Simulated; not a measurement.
# WSe2: C on a Se site, part 2 of 4

Aim: put C on a Se site into a supercell of WSe2 (P-6m2 host), relax it, and see where its spin, its levels and any extra charge sit.

DFT PBE, scalar-relativistic, plane waves, PAW. The steps go on from the part before.

## (3) Relaxing the defect cell

Atoms within 3.2 Å of the site are nudged at random by about 0.03 Å, and the nearest get small starting moments, so that symmetry and spin can break.

input.yaml: that of step 2 with these lines changed.

```diff
@@ -8,4 +8,4 @@
     - { symbol: W, position: [0.5, 0.25, 0.0] }
-    - { symbol: W, position: [0.75, 0.0, 0.0] }
-    - { symbol: W, position: [0.0, 0.0, 0.0] }
+    - { symbol: W, position: [0.7525071925, -0.003970081, 0.00234608], spin: 0.5 }
+    - { symbol: W, position: [0.0014848413, -0.0045252855, 0.0015625839], spin: 0.5 }
     - { symbol: W, position: [0.0, 0.25, 0.0] }
@@ -18,3 +18,3 @@
     - { symbol: W, position: [0.5, 0.75, 0.0] }
-    - { symbol: W, position: [0.75, 0.25, 0.0] }
+    - { symbol: W, position: [0.7513140829, 0.2479946091, -0.0015453503], spin: 0.5 }
     - { symbol: W, position: [0.75, 0.5, 0.0] }
@@ -22,3 +22,3 @@
     - { symbol: W, position: [0.25, 0.75, 0.0] }
-    - { symbol: Se, position: [0.833333, 0.10828, 0.900214] }
+    - { symbol: C, position: [0.834820849, 0.1065349203, 0.902182993], spin: 0.5 }
     - { symbol: Se, position: [0.333333, 0.10828, 0.900214] }
@@ -54,2 +54,4 @@
     - { symbol: Se, position: [0.583333, 0.808387, 0.099786] }
+magnetization:
+  spin_polarized: true
 basis:
@@ -67,5 +69,10 @@
   stress: false
-  eigenvalues: true
+  eigenvalues: false
   bader: false
-  write_density: true
+  write_density: false
   volumetric_format: npy
+  populations: true
+relax:
+  adjacent_minimum: "off"
+  max_steps: 30
+  f_tol: 0.05
```

The run is started by

```sh
dft run input.yaml --threads 8 --pin off --max-ram 16384MiB --backend cpu --events-out ev --progress --plain --runs-dir out
```

The program printed:

```text
settings of this run that can trade accuracy for cost: output.eigenvalues: false. Do not mix this run's numbers with those of runs without the same settings; the input reference describes each key
Warning: RAYON_NUM_THREADS=8 ignored (pool sized by the plan → 8); use --threads N
Engine: dft, x86_64-unknown-linux-gnu
Pseudopotentials: kind: paw
Pseudopotential: W, paw, valence charge 14, recommended cutoff 420 eV (normal), W.paw
Pseudopotential: C, paw, valence charge 4, recommended cutoff 420 eV (normal), C.paw
Pseudopotential: Se, paw, valence charge 16, recommended cutoff 420 eV (normal), Se.paw
Functional definition: PBE
  parameter kappa = 0.804
  parameter beta = 0.06672455060314922
  exchange = pbe_x(kappa = kappa, mu = beta*pi^2/3)
  correlation = pbe_c(beta = beta)
Crystal: 48 atoms, lattice volume = 2541.052 Å³
Basis set: ecut = 420 eV, 49711 PW (Γ), exchange–correlation on 180×180×240 points (8 copies of the dense FFT grid, shifted against one another)
Bands: 436, of which v1, the nominal top of the filled ones, is band 362 counted from 1 (361 counted from 0)
Symmetry: 1 space group operations
Space group: P1 (ITA 1), of the structure as read, at distance tolerance 1.4e-4 Å
Magnetic group: BNS 1.1 (UNI 1), of the structure as read, at distance tolerance 1.4e-4 Å
k-points: 1
Non-local potential: W, projectors of the file, l = 0: 3, l = 1: 2, l = 2: 2, l = 3: 1
Non-local potential: C, projectors of the file, l = 0: 2, l = 1: 2, l = 2: 1
Non-local potential: Se, projectors of the file, l = 0: 2, l = 1: 2, l = 2: 3, l = 3: 1
PAW form: soft (Blöchl's): semilocal exchange-correlation on the pseudo side does not see the compensation charge
PAW one-centre angular grid: W, 590 points (default); XC on 64 Gauss nodes
PAW one-centre angular grid: C, 110 points (default); XC on 64 Gauss nodes
PAW one-centre angular grid: Se, 590 points (default); XC on 64 Gauss nodes
Initial density: superposition of atomic densities (neutral atoms: chi_scale 0, normalization atom)
Starting moments: Σ|m| = 2 μB on 4 of 48 sites
Initial wavefunctions: pseudopotential atomic-orbital guess
Functional: x = pbe(κ = 0.804, μ = 0.2195149727645171), c = pbe(β = 0.06672455060314922)
iter 1 solved again at ethr=2.24e-3 eV; its pass at ethr=3.10e-3 eV (dr2=1.62e1 eV) is discarded
SCF iter   1: F=—  HF=-335974.027777 eV  |F-HF|=—  |Δ(HF+E_count)|=         —  Δρ=1.09e-2 (↑1.09e-2 ↓1.05e-2)  dr2=1.62e1  dr2_m=7.58e-2  M=1.669 μB ∫|m|=1.931 μB  β_m=0.30  ethr=2.24e-3  ⟨swp⟩=2.0  Hψ=4342  notcnv=0
Mixer restart at iter 1: flushing history
preconditioner: auto → Resta (q_TF=auto, 2.213 Å⁻¹)  ε∞=3.0  [insulator: Δε(μ)=0.069 eV  Ē_g=8.707 eV  σ=0.050 eV  W_gap=0.67  n_scr=456 (ndim 8)  ℏωp=12.5 eV  f_vac=0.595  D(μ)=14.09/eV (n_scr^D=42)  ε∞_Penn≈3.0  vacuum switching on, ρ_ref=5.5e-3 e/Å³]
spin=Collinear: Resta preconditioning applied to the charge; magnetization (m = ρ↑ − ρ↓) channel mixes plain (no charge-response kernel on spin).
SCF iter   2: F=—  HF=-335971.858331 eV  |F-HF|=—  |Δ(HF+E_count)|=    2.17e0  Δρ=7.66e-3 (↑7.66e-3 ↓7.46e-3)  dr2=7.03e0  dr2_m=7.14e-2  M=1.904 μB ∫|m|=2.100 μB  β_m=0.58  ethr=2.24e-3  ⟨swp⟩=3.0  Hψ=1028  notcnv=0
SCF iter   3: F=—  HF=-335970.599417 eV  |F-HF|=—  |Δ(HF+E_count)|=    1.26e0  Δρ=1.92e-3 (↑1.90e-3 ↓1.92e-3)  dr2=8.75e-1  dr2_m=1.10e-2  M=1.995 μB ∫|m|=2.215 μB  β_m=0.59  ethr=9.72e-4  ⟨swp⟩=5.0  Hψ=1343  notcnv=0  defer=62
SCF iter   4: F=—  HF=-335970.617445 eV  |F-HF|=—  |Δ(HF+E_count)|=   1.80e-2  Δρ=1.47e-3 (↑1.30e-3 ↓1.47e-3)  dr2=5.84e-1  dr2_m=1.15e-2  M=2.000 μB ∫|m|=2.188 μB  β_m=0.54  ethr=1.21e-4  ⟨swp⟩=2.5  Hψ=1184  notcnv=0  defer=127
SCF iter   5: F=—  HF=-335970.594201 eV  |F-HF|=—  |Δ(HF+E_count)|=   2.32e-2  Δρ=8.29e-4 (↑6.03e-4 ↓8.29e-4)  dr2=9.73e-2  dr2_m=5.96e-3  M=2.000 μB ∫|m|=2.173 μB  β_m=0.52  ethr=8.07e-5  ⟨swp⟩=2.0  Hψ=982  notcnv=0  defer=127
SCF iter   6: F=—  HF=-335970.602521 eV  |F-HF|=—  |Δ(HF+E_count)|=         —  Δρ=6.21e-4 (↑5.56e-4 ↓6.21e-4)  dr2=1.84e-2  dr2_m=6.62e-3  M=2.000 μB ∫|m|=2.166 μB  β_m=0.52  ethr=1.34e-5  ⟨swp⟩=2.0  Hψ=1158  notcnv=0  defer=127
SCF iter   7: F=—  HF=-335970.602484 eV  |F-HF|=—  |Δ(HF+E_count)|=   3.66e-5  Δρ=3.22e-4 (↑3.22e-4 ↓3.20e-4)  dr2=4.07e-3  dr2_m=1.99e-3  M=2.000 μB ∫|m|=2.173 μB  β_m=0.67  ethr=2.54e-6  ⟨swp⟩=2.0  Hψ=1162  notcnv=0  defer=127
SCF iter   8: F=—  HF=-335970.604223 eV  |F-HF|=—  |Δ(HF+E_count)|=   1.74e-3  Δρ=2.30e-4 (↑2.28e-4 ↓2.30e-4)  dr2=1.55e-2  dr2_m=4.22e-4  M=2.000 μB ∫|m|=2.181 μB  β_m=0.67  ethr=5.62e-7  ⟨swp⟩=3.0  Hψ=1162  notcnv=0  defer=127
SCF iter   9: F=—  HF=-335970.603045 eV  |F-HF|=—  |Δ(HF+E_count)|=   1.18e-3  Δρ=8.81e-5 (↑7.32e-5 ↓8.81e-5)  dr2=1.68e-3  dr2_m=5.29e-5  M=2.000 μB ∫|m|=2.186 μB  β_m=0.53  ethr=5.62e-7  ⟨swp⟩=2.0  Hψ=1096  notcnv=0  defer=127
SCF iter  10: F=—  HF=-335970.602854 eV  |F-HF|=—  |Δ(HF+E_count)|=   1.92e-4  Δρ=2.31e-5 (↑2.11e-5 ↓2.31e-5)  dr2=3.38e-5  dr2_m=7.64e-6  M=2.000 μB ∫|m|=2.188 μB  β_m=0.66  ethr=2.32e-7  ⟨swp⟩=2.0  Hψ=1096  notcnv=0  defer=127
SCF iter  11: F=—  HF=-335970.602872 eV  |F-HF|=—  |Δ(HF+E_count)|=   1.84e-5  Δρ=1.39e-5 (↑1.39e-5 ↓1.38e-5)  dr2=5.23e-5  dr2_m=1.39e-6  M=2.000 μB ∫|m|=2.189 μB  β_m=0.66  ethr=4.67e-9  ⟨swp⟩=3.0  Hψ=1603  notcnv=0  defer=127
SCF iter  12: F=-335970.602860 eV  HF=-335970.602871 eV  |F-HF|=1.16e-5  |Δ(HF+E_count)|=   8.89e-7  Δρ=8.35e-6 (↑7.44e-6 ↓8.35e-6)  dr2=1.41e-5  dr2_m=4.77e-7  M=2.000 μB ∫|m|=2.189 μB  ethr=4.67e-9  ⟨swp⟩=1.0  Hψ=1976  notcnv=0
SCF 1 converged in 12 iterations: F = -335970.602860 eV  dr2 = 1.41e-5
relax step   1: F+E_penalty+E_count = -335970.60285955 eV  Δ(F+E_penalty+E_count) = +0.000e0 eV  max|allowed force component| = 4.667e0 eV/Å  Δτ_max = 0.0000 Å  (12 SCF iters, dr2 threshold 6.25e-5 eV, accepted)
[... 29 lines left out ...]
relax step   2: F+E_penalty+E_count = -335972.08275720 eV  Δ(F+E_penalty+E_count) = -1.480e0 eV  max|allowed force component| = 5.843e0 eV/Å  Δτ_max = 0.1950 Å  (17 SCF iters, dr2 threshold 1.00e-4 eV, accepted)
[... 16 lines left out ...]
relax step   3: F+E_penalty+E_count = -335973.34232248 eV  Δ(F+E_penalty+E_count) = -1.260e0 eV  max|allowed force component| = 3.831e0 eV/Å  Δτ_max = 0.1949 Å  (10 SCF iters, dr2 threshold 1.00e-4 eV, accepted)
[... 16 lines left out ...]
relax step   4: F+E_penalty+E_count = -335973.93229640 eV  Δ(F+E_penalty+E_count) = -5.900e-1 eV  max|allowed force component| = 1.041e0 eV/Å  Δτ_max = 0.1948 Å  (10 SCF iters, dr2 threshold 1.00e-4 eV, accepted)
[... 16 lines left out ...]
relax step   5: F+E_penalty+E_count = -335974.13013223 eV  Δ(F+E_penalty+E_count) = -1.978e-1 eV  max|allowed force component| = 2.486e-1 eV/Å  Δτ_max = 0.2000 Å  (10 SCF iters, dr2 threshold 8.01e-5 eV, accepted)
[... 15 lines left out ...]
relax step   6: F+E_penalty+E_count = -335974.13708351 eV  Δ(F+E_penalty+E_count) = -6.951e-3 eV  max|allowed force component| = 7.054e-2 eV/Å  Δτ_max = 0.0461 Å  (10 SCF iters, dr2 threshold 3.86e-6 eV, accepted)
[... 15 lines left out ...]
relax step   7: F+E_penalty+E_count = -335974.14366794 eV  Δ(F+E_penalty+E_count) = -6.584e-3 eV  max|allowed force component| = 1.242e-2 eV/Å  Δτ_max = 0.0108 Å  (11 SCF iters, accepted)
SCF converged after 11 iterations
Magnetization: 0.0000 μB (362.0000 up, 362.0000 down)
Absolute magnetization: 0.0000 μB (∫|ρ↑−ρ↓|, with the PAW one-centre terms)
Spin contamination: 0.0000 ħ² per cell (⟨S²⟩ above its minimum at these occupations)
Per-site moments (μB) at R_I (Å): [(-4.817846314553005e-7, 1.047458219031395), (9.433662597444328e-8, 1.0461024815117634), (-9.692588151019184e-7, 0.8385530559750267), (-9.346577666439094e-7, 0.838654093634455), (9.882277721054654e-8, 1.0460968976784066), (-4.1743282565547735e-8, 1.0485956507391276), (1.7853151798102074e-7, 1.0461157392315623), (-4.586833261281554e-7, 1.0474617277432312), (-7.650828490422053e-8, 1.048620218430182), (-4.86777222233031e-8, 1.0485945033595014), (-4.5738601607202427e-7, 1.0474554088945127), (1.6235593035547692e-7, 1.049228560481676), (-9.920248411116275e-7, 0.8387619648434473), (-4.589761784191711e-7, 1.047473554630606), (-4.6023913098076327e-7, 1.047462931846723), (-4.2822310687431667e-7, 1.0474463068868516), (5.015784909948616e-6, 0.8385530559750267), (4.722918024707393e-9, 1.0496176981343521), (8.80763174894531e-9, 1.0494673776413843), (2.239081386571868e-9, 1.0496129423444351), (3.503391428007554e-8, 1.0461024815117634), (3.944528086034874e-8, 1.0461379569151603), (3.931697782594916e-8, 1.0461286387650905), (2.767986058868254e-9, 1.0496136538780674), (4.8333384761109955e-8, 1.0461157392315623), (3.47085883099983e-8, 1.0460968976784066), (8.346503266079066e-9, 1.0494729912314649), (3.8398990091329064e-10, 1.0494796582502715), (4.6621739531018764e-8, 1.0461238729470557), (6.176132064384016e-8, 1.0518059127942974), (7.273912395935293e-8, 1.0518225706403315), (6.872911482039949e-8, 1.0518191698794768), (8.195456579693294e-7, 1.068124340634625), (4.629175873145678e-8, 1.048620218430182), (5.173997826697775e-8, 1.0487591694592777), (4.167956323699449e-8, 1.0485945033595014), (9.46505066874113e-8, 1.047458219031395), (1.1672541256534624e-7, 1.0474554088945127), (1.2003187456912071e-7, 1.047473554630606), (4.362153342532171e-8, 1.0485956507391276), (1.124742014460585e-7, 1.047462931846723), (9.116242463581445e-8, 1.0474617277432312), (5.103328361188981e-8, 1.048740220013143), (4.2845095959783135e-8, 1.048749960354761), (1.0478463183694618e-7, 1.0474463068868516), (7.853416095206367e-8, 1.049279785320337), (8.877329967796187e-8, 1.049228560481676), (8.696670415444476e-8, 1.0492848848802907)]
Free energy (F): -335974.143668 eV
Harris-Foulkes:  -335974.143668 eV  (|F-HF|=5.24e-8)
Internal energy: -335974.143668 eV  (E = F + TS)
E sigma→0 (E₀):  -335974.143668 eV
Fermi energy:    1.839621 eV
--- Per-component energies (eV) ---
  E_band       = -21083.028899
  E_kinetic    = 10968.644860
  E_local      = -497684.937064  (includes V_loc(G=0)·N_el)
  E_nonlocal   = -18414.860001
  E_hartree    = 243104.707252
  E_xc         = -7552.174640
  E_vxc        = -6927.640310  (∫ρ·V_xc dr)
  E_paw        = -196356.615647  (= ΣΔE_a)
  E_vpaw       = 4766.346227  (= ΣTr[D̂ρ^β])
  E_aug_tail   = -0.019320  (compensation charges beyond the density's cutoff)
  E_ewald      = 129961.110892
  E_smearing   = -0.000000  (= −TS)
  E_closure    = -0.000000  (closes the sum)
  Σ components = -335974.143668   (vs F -335974.143668, Δ=0.00e0)
--- Forces (eV/Å), atoms counted from 1 ---
  atom   1  W      0.00302364     0.00118945    -0.00102382
  atom   2  W     -0.01007729     0.00628710    -0.00159992
  atom   3  W     -0.00150966    -0.01107044     0.00728608
  atom   4  W     -0.01090068     0.00240920     0.00708788
  atom   5  W      0.00087451    -0.01241518    -0.00163759
  atom   6  W     -0.00017359    -0.00005938    -0.00043587
  atom   7  W      0.00973643     0.00516241    -0.00052459
  atom   8  W      0.00245218     0.00264146    -0.00130876
  atom   9  W     -0.00082680    -0.00043751    -0.00088818
  atom  10  W     -0.00018905     0.00028392    -0.00033367
  atom  11  W      0.00124631    -0.00295209    -0.00150851
  atom  12  W      0.00077460     0.00086500    -0.00424294
  atom  13  W      0.00933473     0.00362397     0.00556411
  atom  14  W     -0.00224209     0.00160081    -0.00167852
  atom  15  W     -0.00248428    -0.00042053    -0.00139802
  atom  16  W     -0.00299477    -0.00221122    -0.00154587
  atom  17  C      0.00422290     0.00596954     0.00401382
  atom  18  Se    -0.00048534    -0.00041977     0.00233094
  atom  19  Se     0.00075286    -0.00058539     0.00043945
  atom  20  Se     0.00013298     0.00024376     0.00262668
  atom  21  Se    -0.00051584     0.00202395    -0.00011843
  atom  22  Se    -0.00279044    -0.00031302    -0.00057932
  atom  23  Se    -0.00149675    -0.00249364    -0.00017630
  atom  24  Se     0.00007700    -0.00005201     0.00255169
  atom  25  Se     0.00038327     0.00210263    -0.00021177
  atom  26  Se     0.00163855    -0.00180004     0.00018335
  atom  27  Se    -0.00007995     0.00142411     0.00057296
  atom  28  Se    -0.00110766    -0.00050857     0.00035055
  atom  29  Se     0.00226751    -0.00102073    -0.00027149
  atom  30  Se     0.00230684    -0.00107345    -0.00211877
  atom  31  Se    -0.00374968    -0.00226423    -0.00193282
  atom  32  Se     0.00026754     0.00287273    -0.00231287
  atom  33  Se     0.00143998     0.00046903    -0.00808802
  atom  34  Se    -0.00189941    -0.00124447    -0.00005758
  atom  35  Se     0.00191428    -0.00152394     0.00091817
  atom  36  Se     0.00042861     0.00256509    -0.00008118
  atom  37  Se     0.00153094     0.00337427    -0.00298276
  atom  38  Se    -0.00244234    -0.00299527    -0.00231327
  atom  39  Se    -0.00378598    -0.00038979    -0.00237087
  atom  40  Se     0.00222083    -0.00090193    -0.00009281
  atom  41  Se    -0.00020244     0.00265920    -0.00295197
  atom  42  Se     0.00398564     0.00008704    -0.00261335
  atom  43  Se    -0.00024699     0.00297576     0.00107539
  atom  44  Se    -0.00202233    -0.00113693     0.00027298
  atom  45  Se     0.00223365    -0.00198839    -0.00252173
  atom  46  Se     0.00306735    -0.00172866     0.00503663
  atom  47  Se    -0.00408255    -0.00233945     0.00472059
  atom  48  Se    -0.00000538     0.00351854     0.00492739
  max |Σ_I F_I| component: 3.71e-5 eV/Å
--- Relaxed structure (7 steps of the walk, 7 accepted, 0 SCFs on fresh bases) ---
  F+E_penalty+E_count = -335974.14366794 eV   max|allowed force component| = 1.242e-2 eV/Å
  atoms:
    - { symbol: W, position: [0.5008903564017586, 0.0011477329442944994, -0.002020458823310424] }
    - { symbol: W, position: [0.49947801471501274, 0.25032653226392587, -0.0008992908360539961] }
    - { symbol: W, position: [0.7531534527542493, 0.002104141585259677, 0.002679804622845259] }
    - { symbol: W, position: [-0.005892439564992994, 0.002120603285739769, 0.002673374423754627] }
    - { symbol: W, position: [0.00047874765616884307, 0.25032013556061106, -0.0008955816907236636] }
    - { symbol: W, position: [0.0006500119282566996, 0.5000414824974384, -0.0021111805910654737] }
    - { symbol: W, position: [0.0004758217434501777, 0.7493338724709928, -0.0008923885733989087] }
    - { symbol: W, position: [0.24851395165410634, 0.0011463224859629717, -0.0020203481836971165] }
    - { symbol: W, position: [0.24987885925614764, 0.2508189634642651, -0.0021090852924143958] }
    - { symbol: W, position: [0.24988368404783978, 0.5000424807644633, -0.0021134109412224546] }
    - { symbol: W, position: [0.5009025171609582, 0.4986481825109894, -0.0020333437841847835] }
    - { symbol: W, position: [0.50013590005878, 0.7504757122808094, -0.002817147606643147] }
    - { symbol: W, position: [0.7531792747696748, 0.24303806478103915, 0.002651090543538921] }
    - { symbol: W, position: [0.7510114553306626, 0.4986542532905229, -0.0020312672551948967] }
    - { symbol: W, position: [0.7510249789686056, 0.7510247771170527, -0.0020214638978006912] }
    - { symbol: W, position: [0.24849677587242391, 0.7510386148170546, -0.0020237033955666146] }
    - { symbol: C, position: [0.8334846797252169, 0.09515033954739277, 0.9515506096900952] }
    - { symbol: Se, position: [0.333391409682842, 0.10885792021365454, 0.8976335480441446] }
    - { symbol: Se, position: [0.3339850916241838, 0.35850409344266126, 0.8973793696202975] }
    - { symbol: Se, position: [0.33339211739272867, 0.6086222196440638, 0.8976290180924063] }
    - { symbol: Se, position: [0.5883351130082644, 0.10869637044694583, 0.8993572950677098] }
    - { symbol: Se, position: [0.5883388811886615, 0.352960861991882, 0.8993412616952414] }
    - { symbol: Se, position: [0.8339241031665987, 0.3529635439117697, 0.8993461419611125] }
    - { symbol: Se, position: [0.8336308962648731, 0.6086213114236338, 0.897627387581132] }
    - { symbol: Se, position: [0.8339156601846341, 0.8631247510177048, 0.8993565723578427] }
    - { symbol: Se, position: [0.07818005817411022, 0.1087000661447321, 0.8993554409760915] }
    - { symbol: Se, position: [0.08321473775373389, 0.35850107109436286, 0.8973816596971173] }
    - { symbol: Se, position: [0.08321238896755895, 0.6092770514964075, 0.8973815005736515] }
    - { symbol: Se, position: [0.07816674823568914, 0.8631371211046606, 0.8993512074505261] }
    - { symbol: Se, position: [0.3321696861636269, 0.8594714106596318, 0.8971292020339795] }
    - { symbol: Se, position: [0.5841137173940569, 0.6075473784060805, 0.8971217543826919] }
    - { symbol: Se, position: [0.5841259059203965, 0.8594663527039552, 0.8971309014542749] }
    - { symbol: Se, position: [0.8334841430401492, 0.05516817010812328, 0.11166955383878127] }
    - { symbol: Se, position: [0.3334983467628681, 0.058612439390557255, 0.0977558756641132] }
    - { symbol: Se, position: [0.3324360470019582, 0.30884126069709916, 0.09915442718980402] }
    - { symbol: Se, position: [0.3335111935816238, 0.5586886508872287, 0.09774706170705973] }
    - { symbol: Se, position: [0.5815796484105381, 0.058916050192869676, 0.1001190911986444] }
    - { symbol: Se, position: [0.5816120935653982, 0.3091161663345021, 0.10010119288931689] }
    - { symbol: Se, position: [0.834302649147814, 0.30911686942897876, 0.10010307234367435] }
    - { symbol: Se, position: [0.8334159235527989, 0.5586847606013828, 0.09775327607099384] }
    - { symbol: Se, position: [0.8343282613160844, 0.8061728144432134, 0.10012296365972159] }
    - { symbol: Se, position: [0.08452285904485199, 0.05890763915671311, 0.1001210595729504] }
    - { symbol: Se, position: [0.08398654438208726, 0.30883591974431174, 0.09915793516807994] }
    - { symbol: Se, position: [0.08399699323813128, 0.5572712824810154, 0.09915161799090899] }
    - { symbol: Se, position: [0.08451533276207862, 0.8061919289753032, 0.10012173089924212] }
    - { symbol: Se, position: [0.33356506087938304, 0.8086217225837341, 0.09772490523607986] }
    - { symbol: Se, position: [0.5834226319602065, 0.5587755165392175, 0.09771682596038926] }
    - { symbol: Se, position: [0.583429679453749, 0.8086212359657879, 0.09772324781306034] }
--- Löwdin populations: 48 sites ---
  site symbol       q [e]    m [muB]
     0      W     13.5975    -0.0000
     1      W     13.5998     0.0000
     2      W     13.4893    -0.0000
     3      W     13.4893    -0.0000
     4      W     13.5998     0.0000
     5      W     13.6046    -0.0000
     6      W     13.5998     0.0000
     7      W     13.5975    -0.0000
     8      W     13.6046    -0.0000
     9      W     13.6046    -0.0000
    10      W     13.5975    -0.0000
    11      W     13.6009     0.0000
    12      W     13.4893    -0.0000
    13      W     13.5975    -0.0000
    14      W     13.5975    -0.0000
    15      W     13.5975    -0.0000
    16      C      4.5270     0.0000
    17     Se     16.0974    -0.0000
    18     Se     16.0946     0.0000
    19     Se     16.0974    -0.0000
    20     Se     16.0927     0.0000
    21     Se     16.0928     0.0000
    22     Se     16.0928     0.0000
    23     Se     16.0973    -0.0000
    24     Se     16.0927     0.0000
    25     Se     16.0927     0.0000
    26     Se     16.0946     0.0000
    27     Se     16.0947     0.0000
    28     Se     16.0927     0.0000
    29     Se     16.0989     0.0000
    30     Se     16.0989     0.0000
    31     Se     16.0989     0.0000
    32     Se     16.0794     0.0000
    33     Se     16.0842     0.0000
    34     Se     16.0954     0.0000
    35     Se     16.0842     0.0000
    36     Se     16.1059     0.0000
    37     Se     16.1059     0.0000
    38     Se     16.1059     0.0000
    39     Se     16.0842     0.0000
    40     Se     16.1059     0.0000
    41     Se     16.1059     0.0000
    42     Se     16.0954     0.0000
    43     Se     16.0954     0.0000
    44     Se     16.1059     0.0000
    45     Se     16.0933     0.0000
    46     Se     16.0932     0.0000
    47     Se     16.0933     0.0000
  spilling = 0.004480 (of n_electrons = 724.000000)
settings of this run that can trade accuracy for cost: output.eigenvalues: false. Do not mix this run's numbers with those of runs without the same settings; the input reference describes each key
```

Run time: 89 s. Hardware: 8 threads of AMD EPYC 9R45 (Zen 5), shared host; peak memory 5.7 GiB.

| step | energy from step 1 (eV) | largest force component (eV/Å) |
| --- | --- | --- |
| 1 | 0.000 | 4.667 |
| 2 | -1.480 | 5.843 |
| 3 | -2.739 | 3.831 |
| 4 | -3.329 | 1.041 |
| 5 | -3.527 | 0.249 |
| 6 | -3.534 | 0.071 |
| 7 | -3.541 | 0.012 |

[end of part 2 of 4]
